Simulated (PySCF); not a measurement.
# K⁻ at other levels of theory, part 2 of 3

PySCF 2.14.0; each run moves one setting of the base script, with the edits that it forces. The steps go on from the part before.

## (4) R2scan (RKS)

Run 2 changes functional: none (Hartree–Fock) → r2scan; SCF type: RHF → RKS.

input.py

```python
from pyscf import gto, dft

mol = gto.M(
    atom='K 0 0 0',
    basis='crenbl',
    ecp={'K': 'crenbl'},
    charge=-1,
    spin=0,
    verbose=4,
)
mf = dft.RKS(mol, xc='r2scan')
mf.kernel()
mf.mulliken_pop()
mf.dip_moment()
print('orbital energies (hartree):', mf.mo_energy[..., max(0, mol.nelec[1]-3):mol.nelec[0]+3].round(4))
```

Launch:

```console
OMP_NUM_THREADS=1 python input.py
```

What it wrote:

```text
PySCF version 2.14.0

[INPUT] verbose = 4
[INPUT] num. atoms = 1
[INPUT] num. electrons = 10
[INPUT] charge = -1
[INPUT] spin (= nelec alpha-beta = 2S) = 0
[INPUT] symmetry False subgroup None
[INPUT] Mole.unit = angstrom
[INPUT] Symbol           X                Y                Z      unit          X                Y                Z       unit  Magmom
[INPUT]  1 K      0.000000000000   0.000000000000   0.000000000000 AA    0.000000000000   0.000000000000   0.000000000000 Bohr   0.0

nuclear repulsion = 0
number of shells = 9
number of NR pGTOs = 17
number of NR cGTOs = 17
basis = crenbl
ecp = {'K': 'crenbl'}

******** <class 'pyscf.dft.rks.RKS'> ********
method = RKS
initial guess = minao
damping factor = 0
level_shift factor = 0
DIIS = <class 'pyscf.scf.diis.CDIIS'>
diis_start_cycle = 1
diis_space = 8
diis_damp = 0
SCF conv_tol = 1e-09
SCF conv_tol_grad = None
SCF max_cycles = 50
direct_scf = True
direct_scf_tol = 1e-13
XC library pyscf.dft.libxc version 7.0.0
    S. Lehtola, C. Steigemann, M. J.T. Oliveira, and M. A.L. Marques.,  SoftwareX 7, 1–5 (2018)
XC functionals = r2scan
    J. W. Furness, A. D. Kaplan, J. Ning, J. P. Perdew, and J. Sun.,  J. Phys. Chem. Lett. 11, 8208-8215 (2020)
    J. W. Furness, A. D. Kaplan, J. Ning, J. P. Perdew, and J. Sun.,  J. Phys. Chem. Lett. 11, 9248-9248 (2020)
    J. W. Furness, A. D. Kaplan, J. Ning, J. P. Perdew, and J. Sun.,  J. Phys. Chem. Lett. 11, 8208-8215 (2020)
    J. W. Furness, A. D. Kaplan, J. Ning, J. P. Perdew, and J. Sun.,  J. Phys. Chem. Lett. 11, 9248-9248 (2020)
radial grids:
    Treutler-Ahlrichs [JCP 102, 346 (1995); DOI:10.1063/1.469408] (M4) radial grids

becke partition: Becke, JCP 88, 2547 (1988); DOI:10.1063/1.454033
pruning grids: <function nwchem_prune>
grids dens level: 3
symmetrized grids: False
atomic radii adjust function: <function treutler_atomic_radii_adjust>
small_rho_cutoff = 0
Set gradient conv threshold to 3.16228e-05
Initial guess from minao.
tot grids = 20040
init E= -0.275954022504017
  HOMO = -0.111836945900122  LUMO = 0.0226591112247192  gap/eV = 3.65982
cycle= 1 E= -28.1888706046886  delta_E= -27.9  |g|= 0.173  |ddm|= 3.32
  HOMO = 0.0645826799818108  LUMO = 0.16847644842193  gap/eV = 2.82709
cycle= 2 E= -28.209679636128  delta_E= -0.0208  |g|= 0.0437  |ddm|= 2.73
  HOMO = 0.0354471608220266  LUMO = 0.129118787285284  gap/eV = 2.54893
cycle= 3 E= -28.2101866429112  delta_E= -0.000507  |g|= 0.0191  |ddm|= 0.175
  HOMO = 0.0345265766077576  LUMO = 0.127866197362449  gap/eV = 2.53990
cycle= 4 E= -28.2102617169486  delta_E= -7.51e-05  |g|= 0.00171  |ddm|= 0.0883
  HOMO = 0.0332413166033156  LUMO = 0.126161031861378  gap/eV = 2.52847
cycle= 5 E= -28.2102625807567  delta_E= -8.64e-07  |g|= 1.88e-05  |ddm|= 0.00711
  HOMO = 0.0332442331691241  LUMO = 0.126172415533386  gap/eV = 2.52870
cycle= 6 E= -28.2102625822468  delta_E= -1.49e-09  |g|= 7.41e-06  |ddm|= 0.00121
  HOMO = 0.0332499392915335  LUMO = 0.12617906872794  gap/eV = 2.52873
cycle= 7 E= -28.2102625822891  delta_E= -4.23e-11  |g|= 1.14e-07  |ddm|= 0.000135
  HOMO = 0.0332499073285919  LUMO = 0.126179028535615  gap/eV = 2.52873
Extra cycle  E= -28.2102625822892  delta_E= -9.59e-14  |g|= 5.95e-08  |ddm|= 1.12e-06
converged SCF energy = -28.2102625822892
 ** Mulliken pop  **
pop of  0 K 3s           -0.30021
pop of  0 K 4s            1.19381
pop of  0 K 5s            1.09802
pop of  0 K 6s            0.08475
pop of  0 K 7s            1.92363
pop of  0 K 3px          -0.01067
pop of  0 K 3py          -0.01067
pop of  0 K 3pz          -0.01067
pop of  0 K 4px           0.59502
pop of  0 K 4py           0.59502
pop of  0 K 4pz           0.59502
pop of  0 K 5px           0.84216
pop of  0 K 5py           0.84216
pop of  0 K 5pz           0.84216
pop of  0 K 6px           0.57349
pop of  0 K 6py           0.57349
pop of  0 K 6pz           0.57349
 ** Mulliken atomic charges  **
charge of    0K =     -1.00000

WARN: System has nonzero charge -1; the dipole moment is origin-dependent.
Location of origin: [0. 0. 0.]

Dipole moment(X, Y, Z, Debye):  0.00000, -0.00000,  0.00000
orbital energies (hartree): [-0.5666 -0.5666  0.0332  0.1262  0.6151  0.6151]
```

Run time: 0.72 s. Hardware: 1 thread of Arm Neoverse V2, shared host; peak memory 0.12 GiB.

This run: E(SCF) = -28.210263 Eh, 7 cycles.

## (5) CCSD(T)

Run 3 changes step after the SCF: analyze → ccsd(t).

input.py

```python
from pyscf import gto, scf, cc

mol = gto.M(
    atom='K 0 0 0',
    basis='crenbl',
    ecp={'K': 'crenbl'},
    charge=-1,
    spin=0,
    verbose=4,
)
mf = scf.RHF(mol)
mf.kernel()
mycc = cc.CCSD(mf)
mycc.kernel()
mycc.ccsd_t()
mf.dip_moment()
print('orbital energies (hartree):', mf.mo_energy[..., max(0, mol.nelec[1]-3):mol.nelec[0]+3].round(4))
```

Launch:

```console
OMP_NUM_THREADS=1 python input.py
```

What it wrote:

```text
PySCF version 2.14.0

[INPUT] verbose = 4
[INPUT] num. atoms = 1
[INPUT] num. electrons = 10
[INPUT] charge = -1
[INPUT] spin (= nelec alpha-beta = 2S) = 0
[INPUT] symmetry False subgroup None
[INPUT] Mole.unit = angstrom
[INPUT] Symbol           X                Y                Z      unit          X                Y                Z       unit  Magmom
[INPUT]  1 K      0.000000000000   0.000000000000   0.000000000000 AA    0.000000000000   0.000000000000   0.000000000000 Bohr   0.0

nuclear repulsion = 0
number of shells = 9
number of NR pGTOs = 17
number of NR cGTOs = 17
basis = crenbl
ecp = {'K': 'crenbl'}

******** <class 'pyscf.scf.hf.RHF'> ********
method = RHF
initial guess = minao
damping factor = 0
level_shift factor = 0
DIIS = <class 'pyscf.scf.diis.CDIIS'>
diis_start_cycle = 1
diis_space = 8
diis_damp = 0
SCF conv_tol = 1e-09
SCF conv_tol_grad = None
SCF max_cycles = 50
direct_scf = True
direct_scf_tol = 1e-13
Set gradient conv threshold to 3.16228e-05
Initial guess from minao.
init E= 0.149030034672798
  HOMO = -0.0861955478365493  LUMO = 0.0589404413002945  gap/eV = 3.94935
cycle= 1 E= -27.8602132854886  delta_E=  -28  |g|= 1.15  |ddm|= 3.42
  HOMO = 0.0133192795595594  LUMO = 0.199629892017965  gap/eV = 5.06977
cycle= 2 E= -27.9065219336363  delta_E= -0.0463  |g|= 0.0498  |ddm|=  1.3
  HOMO = 0.0051524740447737  LUMO = 0.197691408104175  gap/eV = 5.23925
cycle= 3 E= -27.9084055343622  delta_E= -0.00188  |g|= 0.013  |ddm|= 0.636
  HOMO = 0.00184231880670027  LUMO = 0.195028207208048  gap/eV = 5.25686
cycle= 4 E= -27.9085981574688  delta_E= -0.000193  |g|= 0.0034  |ddm|= 0.224
  HOMO = 0.000140144122153352  LUMO = 0.193576538391653  gap/eV = 5.26367
cycle= 5 E= -27.9086392455681  delta_E= -4.11e-05  |g|= 0.000671  |ddm|= 0.154
  HOMO = -8.63025474209245e-05  LUMO = 0.193271354986956  gap/eV = 5.26153
cycle= 6 E= -27.9086403269973  delta_E= -1.08e-06  |g|= 1.51e-05  |ddm|= 0.0285
  HOMO = -0.000100069907655875  LUMO = 0.19327745617557  gap/eV = 5.26207
cycle= 7 E= -27.9086403272255  delta_E= -2.28e-10  |g|= 2.37e-07  |ddm|= 0.000374
  HOMO = -9.92837671327518e-05  LUMO = 0.19327658814136  gap/eV = 5.26203
Extra cycle  E= -27.9086403272255  delta_E= -2.84e-14  |g|= 4.17e-08  |ddm|= 1.94e-06
converged SCF energy = -27.9086403272255

******** <class 'pyscf.cc.ccsd.CCSD'> ********
CC2 = 0
CCSD nocc = 5, nmo = 17
max_cycle = 50
direct = 0
conv_tol = 1e-07
conv_tol_normt = 1e-05
diis_space = 6
diis_start_cycle = 0
diis_start_energy_diff = 1e+09
Init t2, MP2 energy = -27.9469944909444  E_corr(MP2) -0.0383541637188444
Init E_corr(CCSD) = -0.0383541637188455
cycle = 1  E_corr(CCSD) = -0.0429012127402958  dE = -0.00454704902  norm(t1,t2) = 0.0298374
cycle = 2  E_corr(CCSD) = -0.0439764985915266  dE = -0.00107528585  norm(t1,t2) = 0.0158503
cycle = 3  E_corr(CCSD) = -0.0447454430311907  dE = -0.00076894444  norm(t1,t2) = 0.00873669
cycle = 4  E_corr(CCSD) = -0.0446072577558726  dE = 0.000138185275  norm(t1,t2) = 0.000545993
cycle = 5  E_corr(CCSD) = -0.044608228281914  dE = -9.70526041e-07  norm(t1,t2) = 9.34753e-05
cycle = 6  E_corr(CCSD) = -0.0446085202728732  dE = -2.91990959e-07  norm(t1,t2) = 2.53942e-05
cycle = 7  E_corr(CCSD) = -0.0446082443716697  dE = 2.75901204e-07  norm(t1,t2) = 5.5025e-06
cycle = 8  E_corr(CCSD) = -0.0446083118286641  dE = -6.74569943e-08  norm(t1,t2) = 6.83403e-07
CCSD converged
E(CCSD) = -27.95324863905418  E_corr = -0.04460831182866405
CCSD(T) correction = -0.000256989597023136

WARN: System has nonzero charge -1; the dipole moment is origin-dependent.
Location of origin: [0. 0. 0.]

Dipole moment(X, Y, Z, Debye):  0.00000,  0.00000, -0.00000
orbital energies (hartree): [-8.107e-01 -8.107e-01 -1.000e-04  1.933e-01  7.619e-01  7.619e-01]
```

Wall time 0.62 s (1 thread of Arm Neoverse V2, shared host).

This run: E(SCF) = -27.908640 Eh (no change), 7 cycles, E(CCSD) − E(SCF) = -0.04461 Eh, (T) = -0.00026 Eh.

## (6) Wb97m-v (RKS)

Run 4 changes functional: none (Hartree–Fock) → wb97m-v; SCF type: RHF → RKS.

input.py

```python
from pyscf import gto, dft

mol = gto.M(
    atom='K 0 0 0',
    basis='crenbl',
    ecp={'K': 'crenbl'},
    charge=-1,
    spin=0,
    verbose=4,
)
mf = dft.RKS(mol, xc='wb97m-v')
mf.kernel()
mf.mulliken_pop()
mf.dip_moment()
print('orbital energies (hartree):', mf.mo_energy[..., max(0, mol.nelec[1]-3):mol.nelec[0]+3].round(4))
```

Launch:

```console
OMP_NUM_THREADS=1 python input.py
```

What it wrote:

```text
PySCF version 2.14.0

[INPUT] verbose = 4
[INPUT] num. atoms = 1
[INPUT] num. electrons = 10
[INPUT] charge = -1
[INPUT] spin (= nelec alpha-beta = 2S) = 0
[INPUT] symmetry False subgroup None
[INPUT] Mole.unit = angstrom
[INPUT] Symbol           X                Y                Z      unit          X                Y                Z       unit  Magmom
[INPUT]  1 K      0.000000000000   0.000000000000   0.000000000000 AA    0.000000000000   0.000000000000   0.000000000000 Bohr   0.0

nuclear repulsion = 0
number of shells = 9
number of NR pGTOs = 17
number of NR cGTOs = 17
basis = crenbl
ecp = {'K': 'crenbl'}

******** <class 'pyscf.dft.rks.RKS'> ********
method = RKS
initial guess = minao
damping factor = 0
level_shift factor = 0
DIIS = <class 'pyscf.scf.diis.CDIIS'>
diis_start_cycle = 1
diis_space = 8
diis_damp = 0
SCF conv_tol = 1e-09
SCF conv_tol_grad = None
SCF max_cycles = 50
direct_scf = True
direct_scf_tol = 1e-13
XC library pyscf.dft.libxc version 7.0.0
    S. Lehtola, C. Steigemann, M. J.T. Oliveira, and M. A.L. Marques.,  SoftwareX 7, 1–5 (2018)
XC functionals = wb97m-v
    N. Mardirossian and M. Head-Gordon.,  J. Chem. Phys. 144, 214110 (2016)
radial grids:
    Treutler-Ahlrichs [JCP 102, 346 (1995); DOI:10.1063/1.469408] (M4) radial grids

becke partition: Becke, JCP 88, 2547 (1988); DOI:10.1063/1.454033
pruning grids: <function nwchem_prune>
grids dens level: 3
symmetrized grids: False
atomic radii adjust function: <function treutler_atomic_radii_adjust>
** Following is NLC and NLC Grids **
NLC functional = wb97m-v
radial grids:
    Treutler-Ahlrichs [JCP 102, 346 (1995); DOI:10.1063/1.469408] (M4) radial grids

becke partition: Becke, JCP 88, 2547 (1988); DOI:10.1063/1.454033
pruning grids: <function nwchem_prune>
grids dens level: 3
symmetrized grids: False
atomic radii adjust function: <function treutler_atomic_radii_adjust>
small_rho_cutoff = 0
Set gradient conv threshold to 3.16228e-05
Initial guess from minao.
tot grids = 20040
tot grids = 20040
init E= -0.245735103132738
  HOMO = -0.107850674070422  LUMO = 0.0321576061203657  gap/eV = 3.80982
cycle= 1 E= -28.1289943622325  delta_E= -27.9  |g|= 0.51  |ddm|= 3.28
  HOMO = 0.0053404264853063  LUMO = 0.169397894823932  gap/eV = 4.46423
cycle= 2 E= -28.1438276767425  delta_E= -0.0148  |g|= 0.0206  |ddm|= 1.22
  HOMO = -0.00361093039693672  LUMO = 0.159616842413403  gap/eV = 4.44165
cycle= 3 E= -28.1444336544714  delta_E= -0.000606  |g|= 0.00829  |ddm|= 0.372
  HOMO = -0.00550936177534567  LUMO = 0.154931901939561  gap/eV = 4.36583
cycle= 4 E= -28.1444651371526  delta_E= -3.15e-05  |g|= 0.00144  |ddm|= 0.0576
  HOMO = -0.00633521758989031  LUMO = 0.152303424596337  gap/eV = 4.31678
cycle= 5 E= -28.1444683357613  delta_E= -3.2e-06  |g|= 0.000192  |ddm|= 0.033
  HOMO = -0.00633052355302  LUMO = 0.152196265916882  gap/eV = 4.31373
cycle= 6 E= -28.1444683466771  delta_E= -1.09e-08  |g|= 8.89e-06  |ddm|= 0.000761
  HOMO = -0.00633257386330888  LUMO = 0.152207297839387  gap/eV = 4.31409
cycle= 7 E= -28.1444683469051  delta_E= -2.28e-10  |g|= 8.44e-07  |ddm|= 0.000312
  HOMO = -0.00633282047901518  LUMO = 0.152205134581805  gap/eV = 4.31404
Extra cycle  E= -28.1444683469057  delta_E= -6.5e-13  |g|= 2.48e-07  |ddm|= 1.31e-05
converged SCF energy = -28.1444683469057
 ** Mulliken pop  **
pop of  0 K 3s           -0.30017
pop of  0 K 4s            1.18901
pop of  0 K 5s            1.09675
pop of  0 K 6s            0.45357
pop of  0 K 7s            1.56083
pop of  0 K 3px          -0.01077
pop of  0 K 3py          -0.01077
pop of  0 K 3pz          -0.01077
pop of  0 K 4px           0.61091
pop of  0 K 4py           0.61091
pop of  0 K 4pz           0.61091
pop of  0 K 5px           0.80697
pop of  0 K 5py           0.80697
pop of  0 K 5pz           0.80697
pop of  0 K 6px           0.59289
pop of  0 K 6py           0.59289
pop of  0 K 6pz           0.59289
 ** Mulliken atomic charges  **
charge of    0K =     -1.00000

WARN: System has nonzero charge -1; the dipole moment is origin-dependent.
Location of origin: [0. 0. 0.]

Dipole moment(X, Y, Z, Debye): -0.00000,  0.00000, -0.00000
orbital energies (hartree): [-0.6917 -0.6917 -0.0063  0.1522  0.6953  0.6953]
```

Wall time 12 s (1 thread of Arm Neoverse V2, shared host); peak memory 0.13 GiB.

This run: E(SCF) = -28.144468 Eh, 7 cycles.

[end of part 2 of 3]
